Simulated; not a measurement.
# Mo3As: from a guess to a relaxed structure, part 3 of 4

Aim: relax a trial structure of Mo3As and see where it ends.

DFT PBE, scalar-relativistic, plane waves, PAW. Earlier steps stand in the parts before.

## (5) Spin check on a coarse mesh

File input.yaml:

```yaml
crystal:
  lattice:
    - [5.4549993133, 0.0, 0.0]
    - [-2.7274996567, 4.724167983, 0.0]
    - [0.0, 0.0, 4.774699316]
  atoms:
    - { symbol: Mo, position: [0.3341070131, 0.1670535065, 0.75], spin: 1.0 }
    - { symbol: Mo, position: [0.8329464935, 0.1670535065, 0.75], spin: 1.0 }
    - { symbol: Mo, position: [0.8329464935, 0.6658929869, 0.75], spin: 1.0 }
    - { symbol: Mo, position: [0.6658929869, 0.8329464935, 0.25], spin: 1.0 }
    - { symbol: Mo, position: [0.1670535065, 0.8329464935, 0.25], spin: 1.0 }
    - { symbol: Mo, position: [0.1670535065, 0.3341070131, 0.25], spin: 1.0 }
    - { symbol: As, position: [0.6666666667, 0.3333333333, 0.25] }
    - { symbol: As, position: [0.3333333333, 0.6666666667, 0.75] }
basis:
  ecutwfc: 420
kpoints:
  mp_grid: { grid: [6, 6, 4] }
hamiltonian:
  xc: pbe
scf:
  occupations: { method: gaussian, width: 0.1 }
  lower_state_search: "off"
output:
  forces: true
  stress: true
  eigenvalues: true
  populations: true
magnetization:
  spin_polarized: true
```

Started as:

```
> dft run input.yaml --threads 1 --pin off --max-ram 2560MiB --backend cpu --events-out ev --progress --plain --runs-dir out
```

Log, cut to the lines that bear on the results:

```text
[...]
SCF converged after 14 iterations
Magnetization: -0.0000 μB (57.0000 up, 57.0000 down)
Absolute magnetization: 0.0000 μB (∫|ρ↑−ρ↓|, with the PAW one-centre terms)
Spin contamination: 0.0000 ħ² per cell (⟨S²⟩ above its minimum at these occupations)
[...]
Free energy (F): -39447.415406 eV
[...]
E sigma→0 (E₀):  -39447.400043 eV
Entropy (-TS):   -0.030726 eV (-3.841 meV/atom)
Fermi energy:    20.598346 eV
[...]
  P = ⅓ Tr σ = 0.0036 GPa (0.036 kbar)
--- Band table (eV; the first three rows and the last of 42) ---
[...]
--- Löwdin populations: 8 sites ---
  site symbol       q [e]    m [muB]
     0     Mo     13.9045    -0.0000
     1     Mo     13.9045    -0.0000
     2     Mo     13.9045    -0.0000
     3     Mo     13.9045    -0.0000
     4     Mo     13.9045    -0.0000
     5     Mo     13.9045    -0.0000
     6     As     15.0277     0.0000
     7     As     15.0277     0.0000
  spilling = 0.004538 (of n_electrons = 114.000000)
```

Run time: 44 s. Hardware: 1 thread of Arm Neoverse V1, shared host; peak memory 0.57 GiB.

Site by site:

| atom | Löwdin electrons |
| --- | --- |
| Mo1 | 13.90 |
| Mo2 | 13.90 |
| Mo3 | 13.90 |
| Mo4 | 13.90 |
| Mo5 | 13.90 |
| Mo6 | 13.90 |
| As7 | 15.03 |
| As8 | 15.03 |

The Löwdin counts miss 0.52 of the 114 electrons, which the atomic orbitals do not span, so they are no charges.

The same cell is solved with trial moments on Mo. The largest site moment that stays is 0.00 μB and the cell's total 0.00 μB. The workflow keeps spin only above 0.25 μB on a site, so the next run goes without spin.

## (6) Full relaxation

The end of the coarse run is made exact in the group found at a tolerance of 0.06 Å and reduced to its primitive cell.

File input.yaml:

```yaml
crystal:
  lattice:
    - [5.4549993133, 0.0, 0.0]
    - [-2.7274996567, 4.724167983, 0.0]
    - [0.0, 0.0, 4.774699316]
  atoms:
    - { symbol: Mo, position: [0.3341070131, 0.1670535065, 0.75] }
    - { symbol: Mo, position: [0.8329464935, 0.1670535065, 0.75] }
    - { symbol: Mo, position: [0.8329464935, 0.6658929869, 0.75] }
    - { symbol: Mo, position: [0.6658929869, 0.8329464935, 0.25] }
    - { symbol: Mo, position: [0.1670535065, 0.8329464935, 0.25] }
    - { symbol: Mo, position: [0.1670535065, 0.3341070131, 0.25] }
    - { symbol: As, position: [0.6666666667, 0.3333333333, 0.25] }
    - { symbol: As, position: [0.3333333333, 0.6666666667, 0.75] }
basis:
  ecutwfc: 420
kpoints:
  mp_grid: { grid: [12, 12, 8] }
hamiltonian:
  xc: pbe
scf:
  occupations: { method: gaussian, width: 0.1 }
output:
  forces: true
  stress: true
  eigenvalues: true
relax:
  adjacent_minimum: "off"
  f_tol: 0.01
  max_steps: 80
  cell: { stress_tol: 0.05 }
```

Started as:

```
> dft run input.yaml --threads 1 --pin off --max-ram 2560MiB --backend cpu --events-out ev --progress --plain --runs-dir out
```

Log:

```text
Warning: RAYON_NUM_THREADS=1 ignored (pool sized by the plan → 1); use --threads N
Engine: dft, aarch64-unknown-linux-gnu
Pseudopotentials: kind: paw
Pseudopotential: Mo, paw, valence charge 14, recommended cutoff 420 eV (normal), Mo.paw
Pseudopotential: As, paw, valence charge 15, recommended cutoff 420 eV (normal), As.paw
Functional definition: PBE
  parameter kappa = 0.804
  parameter beta = 0.06672455060314922
  exchange = pbe_x(kappa = kappa, mu = beta*pi^2/3)
  correlation = pbe_c(beta = beta)
Crystal: 8 atoms, lattice volume = 123.046 Å³
Basis set: ecut = 420 eV, 2397 PW (Γ), exchange–correlation on 80×80×64 points (8 copies of the dense FFT grid, shifted against one another)
Bands: 69, of which v1, the nominal top of the filled ones, is band 57 counted from 1 (56 counted from 0)
Symmetry: 24 space group operations
Space group: P63/mmc (ITA 194), of the structure as read, at distance tolerance 5.0e-5 Å
k-points: 95 of 1152
Non-local potential: Mo, projectors of the file, l = 0: 3, l = 1: 2, l = 2: 2, l = 3: 1
Non-local potential: As, projectors of the file, l = 0: 2, l = 1: 2, l = 2: 3, l = 3: 1
PAW form: soft (Blöchl's): semilocal exchange-correlation on the pseudo side does not see the compensation charge
PAW one-centre angular grid: Mo, 590 points (default); XC on 64 Gauss nodes
PAW one-centre angular grid: As, 590 points (default); XC on 64 Gauss nodes
Initial density: superposition of atomic densities (neutral atoms: chi_scale 0, normalization atom), corrected by the library's trained network
Initial wavefunctions: pseudopotential atomic-orbital guess
Functional: x = pbe(κ = 0.804, μ = 0.2195149727645171), c = pbe(β = 0.06672455060314922)
SCF iter   1: F=—  HF=-39447.425234 eV  |F-HF|=—  |Δ(HF+E_count)|=         —  Δρ=7.34e-3  dr2=6.30e-2  ethr=1.77e-3  ⟨swp⟩=5.2  Hψ=21968  notcnv=0
preconditioner: auto → Kerker (q_TF=auto, 2.694 Å⁻¹)  [metal: Δε(μ)=0.012 eV  Ē_g=5.439 eV  σ=0.100 eV  W_gap=0.06  n_scr=46 (ndim 8)  ℏωp=22.7 eV  f_vac=0.000  D(μ)=4.24/eV (n_scr^D=26)]
SCF iter   2: F=—  HF=-39447.422614 eV  |F-HF|=—  |Δ(HF+E_count)|=   2.62e-3  Δρ=4.42e-3  dr2=2.37e-2  ethr=5.52e-5  ⟨swp⟩=1.6  Hψ=7756  notcnv=0
SCF iter   3: F=—  HF=-39447.420041 eV  |F-HF|=—  |Δ(HF+E_count)|=   2.57e-3  Δρ=6.20e-4  dr2=4.04e-4  ethr=2.08e-5  ⟨swp⟩=2.0  Hψ=8256  notcnv=0
SCF iter   4: F=—  HF=-39447.419982 eV  |F-HF|=—  |Δ(HF+E_count)|=   5.85e-5  Δρ=2.13e-4  dr2=4.37e-5  ethr=3.54e-7  ⟨swp⟩=2.1  Hψ=11065  notcnv=0
SCF iter   5: F=—  HF=-39447.420053 eV  |F-HF|=—  |Δ(HF+E_count)|=   7.09e-5  Δρ=8.35e-5  dr2=5.99e-6  ethr=3.83e-8  ⟨swp⟩=2.0  Hψ=10726  notcnv=0
SCF iter   6: F=—  HF=-39447.420054 eV  |F-HF|=—  |Δ(HF+E_count)|=   7.40e-7  Δρ=1.69e-5  dr2=3.24e-7  ethr=5.26e-9  ⟨swp⟩=2.0  Hψ=8050  notcnv=0
SCF iter   7: F=-39447.420054 eV  HF=-39447.420054 eV  |F-HF|=5.25e-9  |Δ(HF+E_count)|=   2.83e-8  Δρ=4.22e-6  dr2=1.95e-8  ethr=8.77e-11  ⟨swp⟩=8.0  Hψ=23105  notcnv=0
SCF 1 converged in 7 iterations: F = -39447.420054 eV  dr2 = 1.95e-8
relax step   1: F+E_penalty+E_count = -39447.42005393 eV  Δ(F+E_penalty+E_count) = +0.000e0 eV  max|allowed force component| = 3.357e-2 eV/Å  Δτ_max = 0.0000 Å  P = +0.033 GPa  Ω = 123.046 Å³  (7 SCF iters, dr2 threshold 1.00e-7 eV, accepted)
Crystal: 8 atoms, lattice volume = 123.108 Å³
Initial density: handed on by an earlier stage of this run
Initial wavefunctions: those handed on with the density
iter 1 solved again at ethr=2.11e-7 eV; its pass at ethr=3.10e-3 eV (dr2=2.41e-4 eV) is discarded
SCF iter   1: F=—  HF=-39447.420096 eV  |F-HF|=—  |Δ(HF+E_count)|=         —  Δρ=4.72e-4  dr2=2.41e-4  ethr=2.11e-7  ⟨swp⟩=2.6  Hψ=26360  notcnv=0
preconditioner: auto → Kerker (q_TF=auto, 2.694 Å⁻¹)  [metal: Δε(μ)=0.010 eV  Ē_g=5.454 eV  σ=0.100 eV  W_gap=0.06  n_scr=46 (ndim 8)  ℏωp=22.7 eV  f_vac=0.000  D(μ)=4.29/eV (n_scr^D=26)]
SCF iter   2: F=—  HF=-39447.420082 eV  |F-HF|=—  |Δ(HF+E_count)|=   1.36e-5  Δρ=2.75e-4  dr2=9.83e-5  ethr=2.11e-7  ⟨swp⟩=1.1  Hψ=6570  notcnv=0
SCF iter   3: F=—  HF=-39447.420174 eV  |F-HF|=—  |Δ(HF+E_count)|=   9.21e-5  Δρ=3.26e-5  dr2=2.66e-6  ethr=8.63e-8  ⟨swp⟩=2.0  Hψ=8343  notcnv=0
SCF iter   4: F=—  HF=-39447.420169 eV  |F-HF|=—  |Δ(HF+E_count)|=   5.10e-6  Δρ=2.04e-5  dr2=5.88e-7  ethr=2.34e-9  ⟨swp⟩=2.0  Hψ=11378  notcnv=0
iter 5 did not close the SCF: its close was put off for the readings that it lacked (scf_convergence_deferred on its scf_iter line)
SCF iter   5: F=-39447.420169 eV  HF=-39447.420169 eV  |F-HF|=1.53e-8  |Δ(HF+E_count)|=   1.90e-7  Δρ=7.64e-6  dr2=3.96e-8  ethr=5.16e-10  ⟨swp⟩=2.0  Hψ=11404  notcnv=0
SCF iter   6: F=-39447.420169 eV  HF=-39447.420169 eV  |F-HF|=4.37e-9  |Δ(HF+E_count)|=   2.58e-9  Δρ=1.62e-6  dr2=6.02e-9  ethr=3.47e-11  ⟨swp⟩=2.0  Hψ=23664  notcnv=0
SCF 2 converged in 6 iterations: F = -39447.420169 eV  dr2 = 6.02e-9
relax step   2: F+E_penalty+E_count = -39447.42016906 eV  Δ(F+E_penalty+E_count) = -1.151e-4 eV  max|allowed force component| = 1.720e-2 eV/Å  Δτ_max = 0.0026 Å  P = -0.037 GPa  Ω = 123.108 Å³  energy of the carried Pulay correction = -1.559e-5 eV  (6 SCF iters, dr2 threshold 7.04e-8 eV, accepted)
Crystal: 8 atoms, lattice volume = 123.073 Å³
iter 1 solved again at ethr=2.22e-8 eV; its pass at ethr=3.10e-3 eV (dr2=2.53e-5 eV) is discarded
SCF iter   1: F=—  HF=-39447.420125 eV  |F-HF|=—  |Δ(HF+E_count)|=         —  Δρ=1.58e-4  dr2=2.53e-5  ethr=2.22e-8  ⟨swp⟩=2.2  Hψ=26788  notcnv=0
preconditioner: auto → Kerker (q_TF=auto, 2.694 Å⁻¹)  [metal: Δε(μ)=0.009 eV  Ē_g=5.456 eV  σ=0.100 eV  W_gap=0.05  n_scr=46 (ndim 8)  ℏωp=22.7 eV  f_vac=0.000  D(μ)=4.28/eV (n_scr^D=26)]
SCF iter   2: F=—  HF=-39447.420233 eV  |F-HF|=—  |Δ(HF+E_count)|=   1.08e-4  Δρ=9.19e-5  dr2=1.03e-5  ethr=2.22e-8  ⟨swp⟩=1.1  Hψ=6568  notcnv=0
SCF iter   3: F=—  HF=-39447.420229 eV  |F-HF|=—  |Δ(HF+E_count)|=   3.93e-6  Δρ=1.04e-5  dr2=2.61e-7  ethr=9.00e-9  ⟨swp⟩=2.0  Hψ=8339  notcnv=0
SCF iter   4: F=—  HF=-39447.420229 eV  |F-HF|=—  |Δ(HF+E_count)|=   1.07e-7  Δρ=6.00e-6  dr2=4.91e-8  ethr=2.29e-10  ⟨swp⟩=2.0  Hψ=11394  notcnv=0
iter 5 did not close the SCF: its close was put off for the readings that it lacked (scf_convergence_deferred on its scf_iter line)
SCF iter   5: F=-39447.420229 eV  HF=-39447.420229 eV  |F-HF|=9.68e-10  |Δ(HF+E_count)|=   2.15e-8  Δρ=2.41e-6  dr2=3.71e-9  ethr=4.31e-11  ⟨swp⟩=2.0  Hψ=11400  notcnv=0
SCF iter   6: F=-39447.420229 eV  HF=-39447.420229 eV  |F-HF|=5.24e-10  |Δ(HF+E_count)|=  1.46e-11  Δρ=5.21e-7  dr2=6.23e-10  ethr=3.25e-12  ⟨swp⟩=1.4  Hψ=18354  notcnv=0
SCF 3 converged in 6 iterations: F = -39447.420229 eV  dr2 = 6.23e-10
relax step   3: F+E_penalty+E_count = -39447.42022886 eV  Δ(F+E_penalty+E_count) = -5.981e-5 eV  max|allowed force component| = 3.489e-4 eV/Å  Δτ_max = 0.0009 Å  P = +0.010 GPa  Ω = 123.073 Å³  energy of the carried Pulay correction = -6.941e-6 eV  (6 SCF iters, dr2 threshold 1.85e-8 eV, accepted)
Initial wavefunctions: pseudopotential atomic-orbital guess (no wavefunctions were taken with the density)
iter 1 solved again at ethr=1.75e-8 eV; its pass at ethr=3.10e-3 eV (dr2=1.99e-5 eV) is discarded
SCF iter   1: F=—  HF=-39447.420124 eV  |F-HF|=—  |Δ(HF+E_count)|=         —  Δρ=8.81e-7  dr2=9.14e-10  ethr=1.75e-8  ⟨swp⟩=3.5  Hψ=39199  notcnv=0
eigensolver tolerance schedule: the retry pair's looser diagonalisation over-reported the residual by 21817.27 of it (diagonalisation noise at 0.14 of the residual, at the tolerance the schedule requests for it); recorded, not acted on — ethr = c·dr2/N_el stays at c = 1.0e-1
SCF iter   2: F=—  HF=-39447.420233 eV  |F-HF|=—  |Δ(HF+E_count)|=   1.09e-4  Δρ=5.71e-7  dr2=3.18e-10  ethr=1.00e-12  ⟨swp⟩=3.0  Hψ=16521  notcnv=0
SCF iter   3: F=—  HF=-39447.420233 eV  |F-HF|=—  |Δ(HF+E_count)|=  3.64e-11  Δρ=3.47e-7  dr2=1.56e-10  ethr=1.00e-12  ⟨swp⟩=1.0  Hψ=6555  notcnv=0
iter 4 did not close the SCF: its close was put off for the readings that it lacked (scf_convergence_deferred on its scf_iter line)
SCF iter   4: F=-39447.420233 eV  HF=-39447.420233 eV  |F-HF|=1.46e-11  |Δ(HF+E_count)|=  1.46e-11  Δρ=1.48e-7  dr2=3.36e-11  ethr=1.00e-12  ⟨swp⟩=1.0  Hψ=6555  notcnv=0
iter 5 did not close the SCF: its close was put off for the readings that it lacked (scf_convergence_deferred on its scf_iter line)
SCF iter   5: F=-39447.420233 eV  HF=-39447.420233 eV  |F-HF|=0.00e0  |Δ(HF+E_count)|=  7.28e-12  Δρ=8.49e-8  dr2=5.96e-12  ethr=1.00e-12  ⟨swp⟩=1.0  Hψ=6555  notcnv=0
iter 6 did not close the SCF: its close was put off for the readings that it lacked (scf_convergence_deferred on its scf_iter line)
SCF iter   6: F=-39447.420233 eV  HF=-39447.420233 eV  |F-HF|=1.46e-11  |Δ(HF+E_count)|=  1.46e-11  Δρ=4.34e-8  dr2=9.80e-13  ethr=1.00e-12  ⟨swp⟩=1.0  Hψ=6555  notcnv=0
iter 7 did not close the SCF: its close was put off for the readings that it lacked (scf_convergence_deferred on its scf_iter line)
SCF iter   7: F=-39447.420233 eV  HF=-39447.420233 eV  |F-HF|=7.28e-12  |Δ(HF+E_count)|=  7.28e-12  Δρ=3.94e-9  dr2=1.32e-14  ethr=1.00e-12  ⟨swp⟩=1.0  Hψ=6555  notcnv=0
SCF iter   8: F=-39447.420233 eV  HF=-39447.420233 eV  |F-HF|=0.00e0  |Δ(HF+E_count)|=    0.00e0  Δρ=3.82e-9  dr2=1.01e-14  ethr=1.00e-12  ⟨swp⟩=2.0  Hψ=14440  notcnv=0
SCF 4 converged in 8 iterations: F = -39447.420233 eV  dr2 = 1.01e-14
relax step   4: F+E_penalty+E_count = -39447.42023305 eV  Δ(F+E_penalty+E_count) = -4.186e-6 eV  max|allowed force component| = 3.406e-4 eV/Å  Δτ_max = 0.0000 Å  P = +0.010 GPa  Ω = 123.073 Å³  stress off target by 1.07e-2 GPa  SCF on the basis re-selected at this cell (its energy is not comparable with the rows above)  (8 SCF iters)
basis re-selected at this cell: Δ(F+E_penalty+E_count) = -4.186e-6 eV, ΔP = +0.000 GPa vs the last step (what re-selecting the basis moved, of the pressure what is left beyond the Pulay correction that the steps carried, after the strain that the cell walked since its last selection, with what the two solves' SCF thresholds leave and, on support functions, any second-order correction that the steps lacked; it is no measure of the basis error at this ecutwfc). This SCF's stress stands 1.07e-2 GPa from its target on what of the cell is left free (relax.cell.stress_tol is 5.00e-2 GPa) and its largest allowed force component is 3.41e-4 eV/Å (relax.f_tol is 1.00e-2 eV/Å): within both
SCF converged after 8 iterations
Free energy (F): -39447.420233 eV
Harris-Foulkes:  -39447.420233 eV  (|F-HF|=0.00e0)
Internal energy: -39447.398814 eV  (E = F + TS)
E sigma→0 (E₀):  -39447.409524 eV
Entropy (-TS):   -0.021419 eV (-2.677 meV/atom)
Fermi energy:    20.596169 eV
--- Per-component energies (eV) ---
  E_band       = -577.382221
  E_kinetic    = 2867.521670
  E_local      = -7206.442222  (includes V_loc(G=0)·N_el)
  E_nonlocal   = -473.820012
  E_hartree    = 3092.010823
  E_xc         = -1262.395446
  E_vxc        = -1537.257258  (∫ρ·V_xc dr)
  E_paw        = -22885.774459  (= ΣΔE_a)
  E_vpaw       = -411.406315  (= ΣTr[D̂ρ^β])
  E_aug_tail   = 0.000267  (compensation charges beyond the density's cutoff)
  E_ewald      = -13578.499434
  E_smearing   = -0.021419  (= −TS)
  E_closure    = -0.000000  (closes the sum)
  Σ components = -39447.420233   (vs F -39447.420233, Δ=0.00e0)
--- Forces (eV/Å), atoms counted from 1 ---
  atom   1  Mo     0.00029494     0.00017028     0.00000000
  atom   2  Mo    -0.00029494     0.00017028     0.00000000
  atom   3  Mo     0.00000000    -0.00034057     0.00000000
  atom   4  Mo    -0.00029494    -0.00017028     0.00000000
  atom   5  Mo     0.00029494    -0.00017028     0.00000000
  atom   6  Mo    -0.00000000     0.00034057     0.00000000
  atom   7  As     0.00000000     0.00000000     0.00000000
  atom   8  As     0.00000000    -0.00000000     0.00000000
  max |Σ_I F_I| component: 2.28e-18 eV/Å
--- Stress (GPa, compression-positive) ---
        0.010679      -0.000000       0.000000
       -0.000000       0.010679       0.000000
        0.000000       0.000000       0.010032
  P = ⅓ Tr σ = 0.0105 GPa (0.105 kbar)
--- Band table (eV; the first three rows and the last of 95) ---
  k-point 0: bands = ["-40.6729", "-40.5387", "-40.4655", "-40.4655", "-40.4013", "-40.4013", "-16.1983", "-16.1971", "-16.1859", "-16.1859", "-16.1850", "-16.1850", "-16.1654", "-16.1654", "-16.1646", "-16.1646", "-15.4083", "-15.2287", "-15.1473", "-15.0488", "-15.0488", "-14.9706", "-14.9706", "-14.7498", "-14.7498", "-14.4954", "-14.3534", "-14.3534", "-14.2977", "-14.2592", "-14.0798", "-14.0798", "-14.0748", "-14.0748", "7.0930", "8.0262", "14.2541", "15.3389", "15.7247", "15.7247", "15.8190", "15.8190", "15.9910", "16.0867", "16.3571", "16.3571", "16.9549", "16.9549", "17.9129", "18.2891", "18.2891", "18.3381", "19.1990", "19.1990", "19.4681", "20.9594", "20.9594", "21.0069", "21.0893", "21.3334", "21.3334", "21.9713", "21.9713", "22.0453", "22.0453", "22.4034", "22.4034", "23.9104", "23.9613"]
  k-point 1: bands = ["-40.6679", "-40.5438", "-40.4630", "-40.4630", "-40.4037", "-40.4037", "-16.1976", "-16.1971", "-16.1857", "-16.1857", "-16.1846", "-16.1846", "-16.1654", "-16.1654", "-16.1647", "-16.1647", "-15.4055", "-15.2587", "-15.0932", "-15.0728", "-15.0728", "-14.9877", "-14.9877", "-14.7071", "-14.7071", "-14.4866", "-14.3541", "-14.3541", "-14.3280", "-14.2684", "-14.0795", "-14.0795", "-14.0754", "-14.0754", "7.1537", "8.0019", "14.4262", "14.9342", "15.7082", "15.7082", "15.8769", "15.9012", "15.9012", "16.3445", "16.4192", "16.4192", "16.8359", "16.8359", "17.7556", "18.2585", "18.2585", "18.7306", "19.1919", "19.1919", "19.5884", "20.8313", "21.0295", "21.0295", "21.0888", "21.2455", "21.2455", "21.8470", "21.8470", "21.8916", "21.8916", "22.6829", "22.6829", "22.7036", "23.6795"]
  k-point 2: bands = ["-40.6534", "-40.5585", "-40.4561", "-40.4561", "-40.4107", "-40.4107", "-16.1968", "-16.1962", "-16.1849", "-16.1849", "-16.1836", "-16.1836", "-16.1654", "-16.1654", "-16.1649", "-16.1649", "-15.3970", "-15.2981", "-15.1111", "-15.1111", "-15.0304", "-15.0304", "-14.9847", "-14.6156", "-14.6156", "-14.4614", "-14.4139", "-14.3614", "-14.3614", "-14.2944", "-14.0791", "-14.0791", "-14.0769", "-14.0769", "7.3136", "7.9366", "14.4158", "14.7603", "15.6869", "15.6869", "15.7112", "16.0763", "16.0763", "16.5941", "16.5941", "16.6255", "16.6408", "16.6408", "17.4821", "18.1390", "18.1390", "19.0065", "19.0065", "19.6060", "19.9429", "20.0475", "21.0100", "21.0183", "21.0183", "21.0701", "21.0701", "21.7457", "21.7457", "22.0146", "22.0146", "22.0484", "22.9844", "23.0347", "23.0347"]
  k-point 94: bands = ["-40.5227", "-40.5227", "-40.5182", "-40.5182", "-40.4336", "-40.4336", "-16.2020", "-16.2020", "-16.1846", "-16.1846", "-16.1833", "-16.1833", "-16.1781", "-16.1781", "-16.1762", "-16.1762", "-15.0452", "-15.0452", "-14.9709", "-14.9709", "-14.9320", "-14.9320", "-14.6519", "-14.6519", "-14.6434", "-14.6434", "-14.4915", "-14.4915", "-14.4522", "-14.4522", "-14.3420", "-14.3420", "-14.2004", "-14.2004", "8.2650", "8.2650", "13.7744", "13.7744", "14.6280", "14.6280", "15.5454", "15.5454", "16.7326", "16.7326", "17.6181", "17.6181", "17.7251", "17.7251", "17.8493", "17.8493", "18.7320", "18.7320", "19.2974", "19.2974", "19.9917", "19.9917", "19.9945", "19.9945", "20.9422", "20.9422", "21.7571", "21.7571", "21.9852", "21.9852", "22.0710", "22.0710", "22.3427", "22.3427", "23.4872"]
--- Relaxed structure (3 steps of the walk, 3 accepted, 1 SCFs on fresh bases) ---
  F+E_penalty+E_count = -39447.42023305 eV   max|allowed force component| = 3.406e-4 eV/Å   (the final SCF, on the basis selected at the relaxed cell)
  cell:  # Å, volume = 123.0735 Å³
    - [5.454650954297437, 2.8865560849592644e-11, 0.0]
    - [-2.7273254771737165, 4.7238662951841786, 0.0]
    - [0.0, 0.0, 4.776391459805059]
  atoms:
    - { symbol: Mo, position: [0.33374838490706105, 0.16687419245353055, 0.7500000000000001] }
    - { symbol: Mo, position: [0.8331258075464693, 0.16687419245353052, 0.7500000000000001] }
    - { symbol: Mo, position: [0.8331258075464694, 0.6662516150929391, 0.7500000000000001] }
    - { symbol: Mo, position: [0.666251615092939, 0.8331258075464694, 0.25] }
    - { symbol: Mo, position: [0.16687419245353052, 0.8331258075464695, 0.25] }
    - { symbol: Mo, position: [0.16687419245353047, 0.333748384907061, 0.25] }
    - { symbol: As, position: [0.6666666666666667, 0.3333333333333333, 0.25] }
    - { symbol: As, position: [0.3333333333333334, 0.6666666666666669, 0.7500000000000001] }
```

It took 3.4 min on 1 thread of Arm Neoverse V1, shared host; peak memory 0.8 GiB.

Relaxation path:

| step | energy from step 1 (eV/cell) | largest force component (eV/Å) | pressure (GPa) | volume (Å³) |
| --- | --- | --- | --- | --- |
| 1 | 0.0000 | 0.0336 | 0.03 | 123.05 |
| 2 | -0.0001 | 0.0172 | -0.04 | 123.11 |
| 3 | -0.0002 | 0.0003 | 0.01 | 123.07 |
| 4 | -0.0002 | 0.0003 | 0.01 | 123.07 |

Step 1 is the start. Step 4 repeats the geometry before it on a plane-wave basis chosen anew for that cell, so its energy need not be comparable with the rows above.

|  | before | after | change |
| --- | --- | --- | --- |
| a (Å) | 5.455 | 5.455 | 0.0 % |
| b (Å) | 5.455 | 5.455 | 0.0 % |
| c (Å) | 4.775 | 4.776 | 0.0 % |
| volume (Å³/atom) | 15.38 | 15.38 | 0.0 % |
| shortest distance (Å) | 2.721 | 2.724 | +0.1 % |
| space group (0.01 Å) | P6_3/mmc | P6_3/mmc | same |

Forces and stress were held to the start's 24 operations: a distortion of lower symmetry was not tested.

(Continued in part 4 of 4.)
